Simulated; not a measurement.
# Zr(OH)Cl3 (Cl₃HOZr): inputs that go wrong

3 inputs were typed for Zr(OH)Cl3 (Cl₃HOZr). Each is run as it stands; the log then has to tell whether the result can be used.

The runs use an electronic-structure code, Gaussian basis; the settings change from run to run.

## Step 1: The molecule

The geometry comes from an earlier relaxation with PBE-D4/def2-SVP; it is a stationary point. Zr takes a core potential in def2 sets; no spin-orbit term is included.

6 atoms, charge 0, spin multiplicity 1.

Atoms are counted from 1 here; the program's logs count them from 0.

Bond lengths: Zr1–O2 1.893 Å, Zr1–Cl4 2.353 Å, Zr1–Cl5 2.353 Å, Zr1–Cl6 2.353 Å, O2–H3 0.968 Å. Angles: O2–Zr1–Cl4 109.0°, O2–Zr1–Cl5 109.0°, O2–Zr1–Cl6 109.0°, Cl4–Zr1–Cl5 109.9°, Cl4–Zr1–Cl6 109.9°, Cl5–Zr1–Cl6 109.9°, Zr1–O2–H3 179.9°.

## Step 2: Try 1

Input file in.yaml:

```yaml
crystal:
  periodic: [false, false, false]
  atoms:
    - {symbol: Zr, position_ang: [-0.032727, -0.057310, -0.403321]}
    - {symbol: O, position_ang: [0.118106, 0.207198, 1.464918]}
    - {symbol: H, position_ang: [0.195957, 0.343606, 2.420279]}
    - {symbol: Cl, position_ang: [2.122954, -0.172446, -1.338449]}
    - {symbol: Cl, position_ang: [-1.216803, 1.746661, -1.340532]}
    - {symbol: Cl, position_ang: [-1.187477, -2.067699, -0.802885]}
basis:
  gaussian: {orbitals: def2-mTZVP, fitting: {mean_field: cc-pVTZ-jkfit}}
magnetization: {spin_polarized: false, initial_magnetization: 2}
hamiltonian: {xc: {name: RPBE}, dispersion: d4}
scf: {lower_state_search: off}
```

Command:

```bash
dft run in.yaml --threads 4 --pin off --events-out ev --progress --plain --max-ram 3916MiB
```

The program printed:

```text
Functional definition: RPBE
  name "RPBE"
  cite "Hammer, Hansen & Nørskov, Phys. Rev. B 59, 7413 (1999) doi:10.1103/PhysRevB.59.7413"
  cite "Perdew, Burke & Ernzerhof, Phys. Rev. Lett. 77, 3865 (1996) doi:10.1103/PhysRevLett.77.3865"
  parameter kappa = 0.804
  parameter beta = 0.06672455060314922
  exchange = rpbe_x(kappa = kappa, mu = beta*pi^2/3)
  correlation = pbe_c(beta = beta)
these checks for a lower state are left out or cut short: stability, starts, cluster_reference, orbital_swaps, neighbouring_geometries, increment
Error: <dir> the basis set cc-pVTZ-JKFIT has no functions for Zr
```

Run time: 0.05 s. Hardware: 4 threads of Arm Neoverse V1, shared host.

What is wrong: Refused before any calculation. The fitting set named has no entry for an element of this molecule. Cure: leave the fitting key out, or name a set that covers all elements and suits the basis. The input also asks for charge 0 and multiplicity 3, not those of the species named; set them back first.

## Step 3: Try 2

Input file in.yaml:

```yaml
crystal:
  periodic: [false, false, false]
  atoms:
    - {symbol: Zr, position_ang: [-0.032727, -0.057310, -0.403321]}
    - {symbol: O, position_ang: [0.118106, 0.207198, 1.464918]}
    - {symbol: H, position_ang: [0.195957, 0.343606, 2.420279]}
    - {symbol: Cl, position_ang: [2.122954, -0.172446, -1.338449]}
    - {symbol: Cl, position_ang: [-1.216803, 1.746661, -1.340532]}
    - {symbol: Cl, position_ang: [-1.187477, -2.067699, -0.802885]}
basis:
  gaussian: {orbitals: def2-TZVP, final_grid: {core_spheres: 20, valence_spheres: 16, degree: 47}}
total_charge: 1
magnetization: {spin_polarized: true, initial_magnetization: 1}
hamiltonian: {xc: {name: wPBEh}}
scf: {max_iter: 3}
output: {forces: true}
```

Launched as before.

The program printed:

```text
Error: invalid value for `basis.gaussian`: such a run doesn't read scf.max_iter; remove what it names
```

Run time: 0.05 s. Hardware: 4 threads of Arm Neoverse V1, shared host.

Diagnosis: Refused before any calculation. The input holds a key that doesn't belong there. It also asks for charge 1 and multiplicity 2, another species or state than the molecule above. Fix: remove the key, or spell it as the input reference has it, and set charge and spin to those of the species named.

## Step 4: Try 3

Input file in.yaml:

```yaml
crystal:
  periodic: [false, false, false]
  atoms:
    - {symbol: Zr, position_ang: [-0.032727, -0.057310, -0.403321]}
    - {symbol: O, position_ang: [0.118106, 0.207198, 1.464918]}
    - {symbol: H, position_ang: [0.195957, 0.343606, 2.420279]}
    - {symbol: Cl, position_ang: [2.122954, -0.172446, -1.338449]}
    - {symbol: Cl, position_ang: [-1.216803, 1.746661, -1.340532]}
    - {symbol: Cl, position_ang: [-1.187477, -2.067699, -0.802885]}
basis:
  gaussian: {orbitals: def2-TZVP}
magnetization: {spin_polarized: true, initial_magnetization: 2}
hamiltonian: {xc: {name: wB97X}}
kpoints: {mp_grid: {grid: [2, 2, 2]}}
output: {forces: true}
```

Launched as before.

The program printed:

```text
Error: invalid value for `basis.gaussian`: such a run doesn't read kpoints; remove what it names
```

It took 0.05 s on 4 threads of Arm Neoverse V1, shared host.

Diagnosis: Refused before any calculation. The input holds a key that doesn't belong there. It also asks for charge 0 and multiplicity 3, another species or state than the molecule above. Cure: remove the key, or spell it as the input reference has it, and set charge and spin to those of the species named.

## Step 5: Summary

| try | level | ended | cause | time |
| --- | --- | --- | --- | --- |
| 1 | RPBE/def2-mTZVP | refused | the fitting set named has no entry for an element of this molecule | 0.05 s |
| 2 | wPBEh/def2-TZVP | refused | the input holds a key that doesn't belong there | 0.05 s |
| 3 | wB97X/def2-TZVP | refused | the input holds a key that doesn't belong there | 0.05 s |

3 refused. A refusal costs next to no computing time.
